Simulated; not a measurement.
# Sb2Os: a test of stability by relaxation

Aim: for Sb2Os, relax the cell and break the symmetry and see whether a relaxation comes back.

Computed with an electronic-structure code (DFT PBE, scalar-relativistic, plane waves, PAW, unless a step's input says otherwise).

## 1. The structure to begin with

It takes space group Pnnm (No. 58, orthorhombic). Conventional cell: a = 5.938 Å, b = 6.696 Å, c = 3.204 Å, α = 90.00°, β = 90.00°, γ = 90.00°. Sb (site symmetry m) is surrounded by 3 Os at 2.63 to 2.66 Å and 1 Sb at 2.86 Å. Around Os (site symmetry 2/m) lie 6 Sb at 2.63 to 2.66 Å.

As a file:

```cif
data_structure
_symmetry_space_group_name_H-M 'P 1'
_symmetry_Int_Tables_number 1
_cell_length_a 5.9381
_cell_length_b 6.6961
_cell_length_c 3.2044
_cell_angle_alpha 90.000
_cell_angle_beta 90.000
_cell_angle_gamma 90.000
_cell_volume 127.41
loop_
_atom_site_label
_atom_site_type_symbol
_atom_site_fract_x
_atom_site_fract_y
_atom_site_fract_z
_atom_site_occupancy
Sb1 Sb 0.18045 0.35889 0.00000 1
Sb2 Sb 0.81955 0.64111 0.00000 1
Sb3 Sb 0.68045 0.14111 0.50000 1
Sb4 Sb 0.31955 0.85889 0.50000 1
Os1 Os 0.00000 0.00000 0.00000 1
Os2 Os 0.50000 0.50000 0.50000 1
```

Source of the structure: the Crystallography Open Database.

## 2. Probe: one point at the start

input.yaml reads:

```yaml
crystal:
  lattice:
    - [5.9381, 0.0, 0.0]
    - [0.0, 6.6961, 0.0]
    - [0.0, 0.0, 3.2044]
  atoms:
    - { symbol: Sb, position: [0.18045, 0.35889, 0.0] }
    - { symbol: Sb, position: [0.81955, 0.64111, 0.0] }
    - { symbol: Sb, position: [0.68045, 0.14111, 0.5] }
    - { symbol: Sb, position: [0.31955, 0.85889, 0.5] }
    - { symbol: Os, position: [0.0, 0.0, 0.0] }
    - { symbol: Os, position: [0.5, 0.5, 0.5] }
basis:
  ecutwfc: 420
kpoints:
  mp_grid: { grid: [4, 4, 6] }
hamiltonian:
  xc: pbe
scf:
  occupations: { method: gaussian, width: 0.1 }
output:
  forces: true
  stress: true
  eigenvalues: true
```

On the command line:

```sh
> dft run input.yaml --threads 1 --pin off --max-ram 2560MiB --backend cpu --events-out ev --progress --plain --runs-dir out
```

Output (excerpt; [...] marks lines left out):

```text
[...]
SCF converged after 6 iterations
Free energy (F): -48706.902066 eV
[...]
E sigma→0 (E₀):  -48706.902062 eV
Entropy (-TS):   -0.000008 eV (-0.001 meV/atom)
Fermi energy:    15.304930 eV
[...]
--- Forces (eV/Å), atoms counted from 1 ---
  atom   1  Sb    -0.06389138    -0.12917135     0.00000000
  atom   2  Sb     0.06389138     0.12917135     0.00000000
  atom   3  Sb    -0.06389138     0.12917135     0.00000000
  atom   4  Sb     0.06389138    -0.12917135     0.00000000
  atom   5  Os     0.00000000    -0.00000000     0.00000000
  atom   6  Os     0.00000000     0.00000000     0.00000000
[...]
--- Stress (GPa, compression-positive) ---
        6.195254       0.000000       0.000000
        0.000000       4.951226       0.000000
        0.000000       0.000000       5.172759
  P = ⅓ Tr σ = 5.4397 GPa (54.397 kbar)
--- Band table (eV; the first three rows and the last of 36) ---
[...]
```

Wall time 10 s (1 thread of Arm Neoverse V2, shared host); peak memory 0.48 GiB.

The probe gives pressure 5.4 GPa, largest force 0.14 eV/Å, gap on this mesh 0.48 eV. By this gap the next run takes a mesh of 6×6×12 and a smearing of 0.02 eV.

## 3. Relaxing cell and atoms

input.yaml, as its differences from that of step 2:

```diff
@@ -15,3 +15,3 @@
 kpoints:
-  mp_grid: { grid: [4, 4, 6] }
+  mp_grid: { grid: [6, 6, 12] }
 hamiltonian:
@@ -19,3 +19,3 @@
 scf:
-  occupations: { method: gaussian, width: 0.1 }
+  occupations: { method: gaussian, width: 0.02 }
 output:
@@ -24 +24,6 @@
   eigenvalues: true
+relax:
+  adjacent_minimum: "off"
+  f_tol: 0.005
+  max_steps: 80
+  cell: { stress_tol: 0.05 }
```

On the command line:

```sh
> dft run input.yaml --threads 1 --pin off --max-ram 2560MiB --backend cpu --events-out ev --progress --plain --runs-dir out
```

Output:

```text
Warning: RAYON_NUM_THREADS=1 ignored (pool sized by the plan → 1); use --threads N
Engine: dft, aarch64-unknown-linux-gnu
Pseudopotentials: kind: paw
Pseudopotential: Sb, paw, valence charge 15, recommended cutoff 420 eV (normal), Sb.paw
Pseudopotential: Os, paw, valence charge 16, recommended cutoff 420 eV (normal), Os.paw
Functional definition: PBE
  parameter kappa = 0.804
  parameter beta = 0.06672455060314922
  exchange = pbe_x(kappa = kappa, mu = beta*pi^2/3)
  correlation = pbe_c(beta = beta)
Crystal: 6 atoms, lattice volume = 127.414 Å³
Basis set: ecut = 420 eV, 2507 PW (Γ), exchange–correlation on 80×90×48 points (8 copies of the dense FFT grid, shifted against one another)
Bands: 56, of which v1, the nominal top of the filled ones, is band 46 counted from 1 (45 counted from 0)
Symmetry: 8 space group operations
Space group: Pnnm (ITA 58), of the structure as read, at distance tolerance 5.0e-5 Å
k-points: 112 of 432
Non-local potential: Sb, projectors of the file, l = 0: 2, l = 1: 2, l = 2: 2, l = 3: 2
Non-local potential: Os, projectors of the file, l = 0: 3, l = 1: 2, l = 2: 2, l = 3: 1
PAW form: soft (Blöchl's): semilocal exchange-correlation on the pseudo side does not see the compensation charge
PAW one-centre angular grid: Sb, 590 points (default); XC on 64 Gauss nodes
PAW one-centre angular grid: Os, 590 points (default); XC on 64 Gauss nodes
Initial density: superposition of atomic densities (neutral atoms: chi_scale 0, normalization atom), corrected by the library's trained network
Initial wavefunctions: pseudopotential atomic-orbital guess
Functional: x = pbe(κ = 0.804, μ = 0.2195149727645171), c = pbe(β = 0.06672455060314922)
SCF iter   1: F=—  HF=-48706.907454 eV  |F-HF|=—  |Δ(HF+E_count)|=         —  Δρ=1.94e-3  dr2=2.10e-3  ethr=1.77e-3  ⟨swp⟩=6.5  Hψ=24024  notcnv=0  defer=6
preconditioner: auto → Resta (q_TF=auto, 2.584 Å⁻¹)  ε∞=7.1  [insulator: Δε(μ)=0.354 eV  Ē_g=7.977 eV  σ=0.020 eV  W_gap=1.00  n_scr=38 (ndim 8)  ℏωp=19.7 eV  f_vac=0.000  D(μ)=0.00/eV (n_scr^D=0)  ε∞_Penn≈7.1]
SCF iter   2: F=—  HF=-48706.908717 eV  |F-HF|=—  |Δ(HF+E_count)|=   1.26e-3  Δρ=1.07e-3  dr2=7.00e-4  ethr=2.28e-6  ⟨swp⟩=2.8  Hψ=13149  notcnv=0  defer=274
SCF iter   3: F=—  HF=-48706.909225 eV  |F-HF|=—  |Δ(HF+E_count)|=   5.07e-4  Δρ=1.66e-4  dr2=2.91e-5  ethr=7.61e-7  ⟨swp⟩=2.9  Hψ=10874  notcnv=0  defer=274
SCF iter   4: F=—  HF=-48706.909214 eV  |F-HF|=—  |Δ(HF+E_count)|=   1.07e-5  Δρ=6.50e-5  dr2=5.55e-6  ethr=3.17e-8  ⟨swp⟩=2.0  Hψ=9976  notcnv=0  defer=274
SCF iter   5: F=—  HF=-48706.909216 eV  |F-HF|=—  |Δ(HF+E_count)|=   1.69e-6  Δρ=1.58e-5  dr2=4.20e-7  ethr=6.03e-9  ⟨swp⟩=2.0  Hψ=7810  notcnv=0  defer=274
SCF iter   6: F=-48706.909216 eV  HF=-48706.909216 eV  |F-HF|=6.17e-9  |Δ(HF+E_count)|=   1.24e-7  Δρ=3.28e-6  dr2=1.51e-8  ethr=1.09e-10  ⟨swp⟩=9.9  Hψ=24741  notcnv=0
SCF 1 converged in 6 iterations: F = -48706.909216 eV  dr2 = 1.51e-8
relax step   1: F+E_penalty+E_count = -48706.90921575 eV  Δ(F+E_penalty+E_count) = +0.000e0 eV  max|allowed force component| = 1.264e-1 eV/Å  Δτ_max = 0.0000 Å  P = +5.419 GPa  Ω = 127.414 Å³  (6 SCF iters, dr2 threshold 1.00e-7 eV, accepted)
Crystal: 6 atoms, lattice volume = 142.456 Å³
Basis set: ecut = 420 eV, 2797 PW (Γ), exchange–correlation on 80×90×48 points (8 copies of the dense FFT grid, shifted against one another)
Initial density: handed on by an earlier stage of this run
Initial wavefunctions: those handed on with the density
iter 1 solved again at ethr=1.70e-4 eV; its pass at ethr=3.10e-3 eV (dr2=1.56e-1 eV) is discarded
SCF iter   1: F=—  HF=-48706.733521 eV  |F-HF|=—  |Δ(HF+E_count)|=         —  Δρ=7.14e-3  dr2=1.61e-1  ethr=1.70e-4  ⟨swp⟩=2.6  Hψ=31834  notcnv=0
preconditioner: auto → Resta (q_TF=auto, 2.537 Å⁻¹)  ε∞=7.7  [insulator: Δε(μ)=0.362 eV  Ē_g=7.227 eV  σ=0.020 eV  W_gap=1.00  n_scr=38 (ndim 8)  ℏωp=18.7 eV  f_vac=0.000  D(μ)=0.00/eV (n_scr^D=0)  ε∞_Penn≈7.7]
SCF iter   2: F=—  HF=-48706.719143 eV  |F-HF|=—  |Δ(HF+E_count)|=   1.44e-2  Δρ=4.03e-3  dr2=5.44e-2  ethr=1.70e-4  ⟨swp⟩=1.1  Hψ=6280  notcnv=0
SCF iter   3: F=—  HF=-48706.712528 eV  |F-HF|=—  |Δ(HF+E_count)|=   6.62e-3  Δρ=6.33e-4  dr2=8.48e-4  ethr=5.91e-5  ⟨swp⟩=2.4  Hψ=8095  notcnv=0
SCF iter   4: F=—  HF=-48706.712827 eV  |F-HF|=—  |Δ(HF+E_count)|=   2.99e-4  Δρ=1.99e-4  dr2=6.85e-5  ethr=9.21e-7  ⟨swp⟩=2.0  Hψ=8277  notcnv=0
SCF iter   5: F=—  HF=-48706.712873 eV  |F-HF|=—  |Δ(HF+E_count)|=   4.62e-5  Δρ=5.35e-5  dr2=5.20e-6  ethr=7.45e-8  ⟨swp⟩=2.2  Hψ=10301  notcnv=0
SCF iter   6: F=-48706.712875 eV  HF=-48706.712875 eV  |F-HF|=5.52e-9  |Δ(HF+E_count)|=   1.43e-6  Δρ=1.07e-5  dr2=2.17e-7  ethr=6.52e-10  ⟨swp⟩=7.2  Hψ=27044  notcnv=0
SCF 2 converged in 6 iterations: F = -48706.712875 eV  dr2 = 2.17e-7
relax step   2: F+E_penalty+E_count = -48706.71287469 eV  Δ(F+E_penalty+E_count) = +1.963e-1 eV  max|allowed force component| = 2.469e-1 eV/Å  Δτ_max = 0.0487 Å  P = -7.473 GPa  Ω = 142.456 Å³  energy of the carried Pulay correction = -5.667e-3 eV  (6 SCF iters, dr2 threshold 6.00e-7 eV, rejected (line search))
Crystal: 6 atoms, lattice volume = 133.172 Å³
Basis set: ecut = 420 eV, 2593 PW (Γ), exchange–correlation on 80×90×48 points (8 copies of the dense FFT grid, shifted against one another)
iter 1 solved again at ethr=4.92e-5 eV; its pass at ethr=3.10e-3 eV (dr2=4.53e-2 eV) is discarded
SCF iter   1: F=—  HF=-48706.993694 eV  |F-HF|=—  |Δ(HF+E_count)|=         —  Δρ=4.23e-3  dr2=4.58e-2  ethr=4.92e-5  ⟨swp⟩=3.0  Hψ=28379  notcnv=0
preconditioner: auto → Resta (q_TF=auto, 2.565 Å⁻¹)  ε∞=7.3  [insulator: Δε(μ)=0.307 eV  Ē_g=7.681 eV  σ=0.020 eV  W_gap=1.00  n_scr=38 (ndim 8)  ℏωp=19.3 eV  f_vac=0.000  D(μ)=0.00/eV (n_scr^D=0)  ε∞_Penn≈7.3]
SCF iter   2: F=—  HF=-48706.989133 eV  |F-HF|=—  |Δ(HF+E_count)|=   4.56e-3  Δρ=2.42e-3  dr2=1.58e-2  ethr=4.92e-5  ⟨swp⟩=1.0  Hψ=6277  notcnv=0
SCF iter   3: F=—  HF=-48706.986808 eV  |F-HF|=—  |Δ(HF+E_count)|=   2.33e-3  Δρ=3.43e-4  dr2=2.01e-4  ethr=1.72e-5  ⟨swp⟩=2.0  Hψ=8271  notcnv=0
SCF iter   4: F=—  HF=-48706.986862 eV  |F-HF|=—  |Δ(HF+E_count)|=   5.42e-5  Δρ=1.11e-4  dr2=1.83e-5  ethr=2.19e-7  ⟨swp⟩=2.0  Hψ=8221  notcnv=0
SCF iter   5: F=—  HF=-48706.986875 eV  |F-HF|=—  |Δ(HF+E_count)|=   1.25e-5  Δρ=2.80e-5  dr2=1.25e-6  ethr=1.99e-8  ⟨swp⟩=2.5  Hψ=10469  notcnv=0
SCF iter   6: F=—  HF=-48706.986876 eV  |F-HF|=—  |Δ(HF+E_count)|=   1.33e-6  Δρ=5.31e-6  dr2=4.04e-8  ethr=1.36e-9  ⟨swp⟩=2.0  Hψ=10484  notcnv=0
SCF iter   7: F=—  HF=-48706.986876 eV  |F-HF|=—  |Δ(HF+E_count)|=   1.52e-8  Δρ=1.24e-6  dr2=2.37e-9  ethr=4.40e-11  ⟨swp⟩=2.0  Hψ=8267  notcnv=0
SCF iter   8: F=—  HF=-48706.986876 eV  |F-HF|=—  |Δ(HF+E_count)|=   1.27e-9  Δρ=3.27e-7  dr2=1.84e-10  ethr=2.58e-12  ⟨swp⟩=2.0  Hψ=8378  notcnv=0
SCF iter   9: F=-48706.986876 eV  HF=-48706.986876 eV  |F-HF|=7.28e-12  |Δ(HF+E_count)|=  2.91e-11  Δρ=9.47e-8  dr2=1.01e-11  ethr=1.00e-12  ⟨swp⟩=4.6  Hψ=18873  notcnv=0
SCF 3 converged in 9 iterations: F = -48706.986876 eV  dr2 = 1.01e-11
relax step   3: F+E_penalty+E_count = -48706.98687603 eV  Δ(F+E_penalty+E_count) = -7.766e-2 eV  max|allowed force component| = 4.117e-2 eV/Å  Δτ_max = 0.0140 Å  P = -0.712 GPa  Ω = 133.172 Å³  energy of the carried Pulay correction = -2.246e-3 eV  (9 SCF iters, accepted)
[... 13 lines left out ...]
relax step   4: F+E_penalty+E_count = -48706.98921371 eV  Δ(F+E_penalty+E_count) = -2.338e-3 eV  max|allowed force component| = 6.988e-3 eV/Å  Δτ_max = 0.0042 Å  P = -0.045 GPa  Ω = 132.459 Å³  energy of the carried Pulay correction = -1.974e-3 eV  (6 SCF iters, dr2 threshold 6.00e-7 eV, accepted)
[... 12 lines left out ...]
relax step   5: F+E_penalty+E_count = -48706.98915289 eV  Δ(F+E_penalty+E_count) = +6.082e-5 eV  max|allowed force component| = 5.512e-3 eV/Å  Δτ_max = 0.0015 Å  P = -0.020 GPa  Ω = 132.428 Å³  energy of the carried Pulay correction = -1.962e-3 eV  (6 SCF iters, dr2 threshold 2.73e-8 eV, rejected (line search))
[... 10 lines left out ...]
relax step   6: F+E_penalty+E_count = -48706.98927803 eV  Δ(F+E_penalty+E_count) = -6.431e-5 eV  max|allowed force component| = 4.780e-3 eV/Å  Δτ_max = 0.0014 Å  P = -0.016 GPa  Ω = 132.391 Å³  energy of the carried Pulay correction = -1.948e-3 eV  (6 SCF iters, accepted)
[... 12 lines left out ...]
relax step   7: F+E_penalty+E_count = -48706.98929471 eV  Δ(F+E_penalty+E_count) = -1.668e-5 eV  max|allowed force component| = 8.785e-4 eV/Å  Δτ_max = 0.0004 Å  P = -0.005 GPa  Ω = 132.400 Å³  energy of the carried Pulay correction = -1.951e-3 eV  (6 SCF iters, dr2 threshold 6.77e-9 eV, accepted)
Basis set: ecut = 420 eV, 2589 PW (Γ), exchange–correlation on 90×96×48 points (8 copies of the dense FFT grid, shifted against one another)
Initial wavefunctions: pseudopotential atomic-orbital guess (no wavefunctions were taken with the density)
iter 1 solved again at ethr=9.24e-8 eV; its pass at ethr=3.10e-3 eV (dr2=8.50e-5 eV) is discarded
SCF iter   1: F=—  HF=-48706.990829 eV  |F-HF|=—  |Δ(HF+E_count)|=         —  Δρ=1.76e-4  dr2=1.48e-6  ethr=9.24e-8  ⟨swp⟩=3.5  Hψ=39806  notcnv=0
SCF iter   2: F=—  HF=-48706.990990 eV  |F-HF|=—  |Δ(HF+E_count)|=   1.61e-4  Δρ=8.95e-5  dr2=3.72e-7  ethr=1.61e-9  ⟨swp⟩=2.1  Hψ=8487  notcnv=0
SCF iter   3: F=—  HF=-48706.991050 eV  |F-HF|=—  |Δ(HF+E_count)|=   5.92e-5  Δρ=1.70e-6  dr2=6.14e-10  ethr=4.04e-10  ⟨swp⟩=2.9  Hψ=11237  notcnv=0
SCF iter   4: F=—  HF=-48706.991050 eV  |F-HF|=—  |Δ(HF+E_count)|=   9.62e-9  Δρ=4.13e-7  dr2=9.24e-11  ethr=1.00e-12  ⟨swp⟩=2.1  Hψ=10594  notcnv=0
iter 5 did not close the SCF: its close was put off for the readings that it lacked (scf_convergence_deferred on its scf_iter line)
SCF iter   5: F=-48706.991050 eV  HF=-48706.991050 eV  |F-HF|=7.28e-12  |Δ(HF+E_count)|=  3.27e-10  Δρ=6.48e-8  dr2=6.67e-12  ethr=1.00e-12  ⟨swp⟩=1.0  Hψ=6272  notcnv=0
iter 6 did not close the SCF: its close was put off for the readings that it lacked (scf_convergence_deferred on its scf_iter line)
SCF iter   6: F=-48706.991050 eV  HF=-48706.991050 eV  |F-HF|=1.46e-11  |Δ(HF+E_count)|=  7.28e-12  Δρ=1.86e-8  dr2=4.94e-13  ethr=1.00e-12  ⟨swp⟩=1.0  Hψ=6272  notcnv=0
iter 7 did not close the SCF: its close was put off for the readings that it lacked (scf_convergence_deferred on its scf_iter line)
SCF iter   7: F=-48706.991050 eV  HF=-48706.991050 eV  |F-HF|=7.28e-12  |Δ(HF+E_count)|=  2.18e-11  Δρ=3.20e-9  dr2=1.59e-14  ethr=1.00e-12  ⟨swp⟩=1.0  Hψ=6272  notcnv=0
iter 8 did not close the SCF: its close was put off for the readings that it lacked (scf_convergence_deferred on its scf_iter line)
SCF iter   8: F=-48706.991050 eV  HF=-48706.991050 eV  |F-HF|=2.18e-11  |Δ(HF+E_count)|=    0.00e0  Δρ=9.92e-10  dr2=1.55e-15  ethr=1.00e-12  ⟨swp⟩=1.0  Hψ=6272  notcnv=0
SCF iter   9: F=-48706.991050 eV  HF=-48706.991050 eV  |F-HF|=1.46e-11  |Δ(HF+E_count)|=  2.18e-11  Δρ=3.50e-10  dr2=1.85e-16  ethr=1.00e-12  ⟨swp⟩=1.0  Hψ=12992  notcnv=0
SCF 8 converged in 9 iterations: F = -48706.991050 eV  dr2 = 1.85e-16
relax step   8: F+E_penalty+E_count = -48706.99104968 eV  Δ(F+E_penalty+E_count) = -1.755e-3 eV  max|allowed force component| = 8.447e-4 eV/Å  Δτ_max = 0.0000 Å  P = -0.018 GPa  Ω = 132.400 Å³  stress off target by 2.10e-2 GPa  SCF on the basis re-selected at this cell (its energy is not comparable with the rows above)  (9 SCF iters)
basis re-selected at this cell: Δ(F+E_penalty+E_count) = -1.755e-3 eV, ΔP = -0.013 GPa vs the last step (what re-selecting the basis moved, of the pressure what is left beyond the Pulay correction that the steps carried, after the strain that the cell walked since its last selection, with what the two solves' SCF thresholds leave and, on support functions, any second-order correction that the steps lacked; it is no measure of the basis error at this ecutwfc). The dense FFT grid was sized anew with the basis: this SCF ran on 45×48×24 points, the steps before it on 40×45×24, so part of this shift can come from that change (see relax.cell in the input reference). This SCF's stress stands 2.10e-2 GPa from its target on what of the cell is left free (relax.cell.stress_tol is 5.00e-2 GPa) and its largest allowed force component is 8.45e-4 eV/Å (relax.f_tol is 5.00e-3 eV/Å): within both
SCF converged after 9 iterations
Free energy (F): -48706.991050 eV
Harris-Foulkes:  -48706.991050 eV  (|F-HF|=1.46e-11)
Internal energy: -48706.991050 eV  (E = F + TS)
E sigma→0 (E₀):  -48706.991050 eV
Fermi energy:    14.493894 eV
--- Per-component energies (eV) ---
  E_band       = -855.525561
  E_kinetic    = 1961.274922
  E_local      = -8209.695929  (includes V_loc(G=0)·N_el)
  E_nonlocal   = 1451.417413
  E_hartree    = 3654.605331
  E_xc         = -1088.737366
  E_vxc        = -955.559260  (∫ρ·V_xc dr)
  E_paw        = -36334.023480  (= ΣΔE_a)
  E_vpaw       = -2412.173216  (= ΣTr[D̂ρ^β])
  E_aug_tail   = -0.000152  (compensation charges beyond the density's cutoff)
  E_ewald      = -10141.831788
  E_smearing   = -0.000000  (= −TS)
  E_closure    = -0.000000  (closes the sum)
  Σ components = -48706.991050   (vs F -48706.991050, Δ=0.00e0)
--- Forces (eV/Å), atoms counted from 1 ---
  atom   1  Sb     0.00063382    -0.00084473    -0.00000000
  atom   2  Sb    -0.00063382     0.00084473     0.00000000
  atom   3  Sb     0.00063382     0.00084473    -0.00000000
  atom   4  Sb    -0.00063382    -0.00084473     0.00000000
  atom   5  Os    -0.00000000     0.00000000    -0.00000000
  atom   6  Os    -0.00000000     0.00000000     0.00000000
  max |Σ_I F_I| component: 1.39e-17 eV/Å
--- Stress (GPa, compression-positive) ---
       -0.021018      -0.000000       0.000000
       -0.000000      -0.019209       0.000000
        0.000000       0.000000      -0.013624
  P = ⅓ Tr σ = -0.0180 GPa (-0.180 kbar)
--- Band table (eV; the first three rows and the last of 112) ---
  k-point 0: bands = ["-70.9911", "-70.9910", "-30.5575", "-30.5569", "-30.5326", "-30.5323", "-30.3074", "-30.3069", "-14.4997", "-14.4939", "-14.4231", "-14.4217", "-14.4115", "-14.3982", "-14.3747", "-14.3613", "-14.3417", "-14.3320", "-14.3294", "-14.3227", "-14.3218", "-14.3171", "-14.3143", "-14.3139", "-14.2847", "-14.2684", "-14.2501", "-14.2389", "1.9392", "4.0767", "5.0125", "5.4073", "8.0076", "9.0429", "10.1444", "11.0008", "11.2111", "11.6255", "11.8903", "12.5478", "12.6403", "12.6817", "13.2277", "13.8485", "13.8910", "13.9240", "16.3814", "16.6701", "17.6534", "18.1084", "18.5406", "19.4650", "19.6319", "20.9378", "21.2216", "21.7602"]
  k-point 1: bands = ["-70.9909", "-70.9909", "-30.5630", "-30.5625", "-30.5321", "-30.5318", "-30.3069", "-30.3064", "-14.4941", "-14.4884", "-14.4161", "-14.4148", "-14.4139", "-14.4010", "-14.3758", "-14.3632", "-14.3396", "-14.3309", "-14.3302", "-14.3241", "-14.3224", "-14.3201", "-14.3167", "-14.3133", "-14.2840", "-14.2682", "-14.2497", "-14.2391", "2.0413", "4.1650", "5.0808", "5.4641", "8.1402", "9.1246", "10.2610", "10.8957", "11.2761", "11.5090", "11.8524", "12.5609", "12.7483", "12.7571", "13.2101", "13.6955", "13.7910", "13.8872", "15.7359", "16.7306", "17.6718", "17.7483", "18.2820", "19.4963", "19.8158", "20.0085", "20.1378", "22.1151"]
  k-point 2: bands = ["-70.9905", "-70.9904", "-30.5781", "-30.5776", "-30.5306", "-30.5303", "-30.3056", "-30.3051", "-14.4792", "-14.4741", "-14.4201", "-14.4085", "-14.3969", "-14.3959", "-14.3787", "-14.3682", "-14.3350", "-14.3335", "-14.3307", "-14.3261", "-14.3248", "-14.3244", "-14.3216", "-14.3129", "-14.2821", "-14.2678", "-14.2488", "-14.2398", "2.3448", "4.4215", "5.2801", "5.6283", "8.5264", "9.3622", "10.5679", "10.6412", "11.2727", "11.4817", "11.5795", "12.5309", "12.8820", "12.9180", "13.1389", "13.3637", "13.5472", "13.7329", "14.9128", "16.4255", "16.7041", "17.5072", "18.3615", "18.9756", "18.9845", "19.3401", "20.3964", "20.9873"]
  k-point 111: bands = ["-70.9887", "-70.9887", "-30.6394", "-30.6394", "-30.5245", "-30.5245", "-30.3000", "-30.3000", "-14.4390", "-14.4390", "-14.4252", "-14.4252", "-14.3987", "-14.3987", "-14.3562", "-14.3562", "-14.3466", "-14.3466", "-14.3202", "-14.3202", "-14.3154", "-14.3154", "-14.2905", "-14.2905", "-14.2686", "-14.2686", "-14.2482", "-14.2482", "5.1545", "5.1545", "6.5641", "6.5641", "9.0466", "9.0466", "9.1423", "9.1423", "11.2659", "11.2659", "11.4267", "11.4267", "12.7169", "12.7169", "12.8245", "12.8245", "14.3175", "14.3175", "15.3603", "15.3603", "16.6630", "16.6630", "17.6865", "17.6865", "18.9843", "18.9843", "19.1477", "19.1477"]
--- Relaxed structure (7 steps of the walk, 5 accepted, 1 SCFs on fresh bases) ---
  F+E_penalty+E_count = -48706.99104968 eV   max|allowed force component| = 8.447e-4 eV/Å   (the final SCF, on the basis selected at the relaxed cell)
  cell:  # Å, volume = 132.3995 Å³
    - [6.015052459743845, -3.409113979180845e-34, -2.2727374713044464e-34]
    - [-2.1784250255374335e-33, 6.763719815963065, -6.407132492548838e-35]
    - [-1.226446161743313e-34, -3.0661154043582827e-35, 3.254328732925075]
  atoms:
    - { symbol: Sb, position: [0.18162669771658915, 0.35792489146476725, 0.0] }
    - { symbol: Sb, position: [0.8183733022834109, 0.6420751085352329, 0.0] }
    - { symbol: Sb, position: [0.6816266977165892, 0.14207510853523278, 0.5000000000000001] }
    - { symbol: Sb, position: [0.3183733022834109, 0.8579248914647672, 0.5000000000000001] }
    - { symbol: Os, position: [3.651680411193832e-20, 1.2961670623495862e-19, -5.795634610449096e-70] }
    - { symbol: Os, position: [0.5, 0.5000000000000001, 0.5000000000000001] }
```

Run time: 5 min. Hardware: 1 thread of Arm Neoverse V2, shared host; peak memory 0.79 GiB.

Step by step:

```csv
step,energy from step 1 (eV/cell),largest force component (eV/Å),pressure (GPa),volume (Å³)
1,0.0000,0.1264,5.42,127.41
2,0.1963,0.2469,-7.47,142.46
3,-0.0777,0.0412,-0.71,133.17
4,-0.0800,0.0070,-0.05,132.46
5,-0.0799,0.0055,-0.02,132.43
6,-0.0801,0.0048,-0.02,132.39
7,-0.0801,0.0009,-0.01,132.40
8,-0.0818,0.0008,-0.02,132.40
```

Step 1 is the start. Step 8 repeats the geometry before it on a plane-wave basis chosen anew for that cell, so its energy need not be comparable with the rows above. Steps 2, 5 were tried and not accepted.

|  | before | after | change |
| --- | --- | --- | --- |
| a (Å) | 5.938 | 6.015 | +1.3 % |
| b (Å) | 6.696 | 6.764 | +1.0 % |
| c (Å) | 3.204 | 3.254 | +1.6 % |
| volume (Å³/atom) | 21.24 | 22.07 | +3.9 % |
| shortest distance (Å) | 2.631 | 2.656 | +0.9 % |
| space group (0.01 Å) | Pnnm | Pnnm | same |

The run keeps the 8 symmetry operations of the start, so it could not have lowered the symmetry.

(Continued in part 2 of 2.)
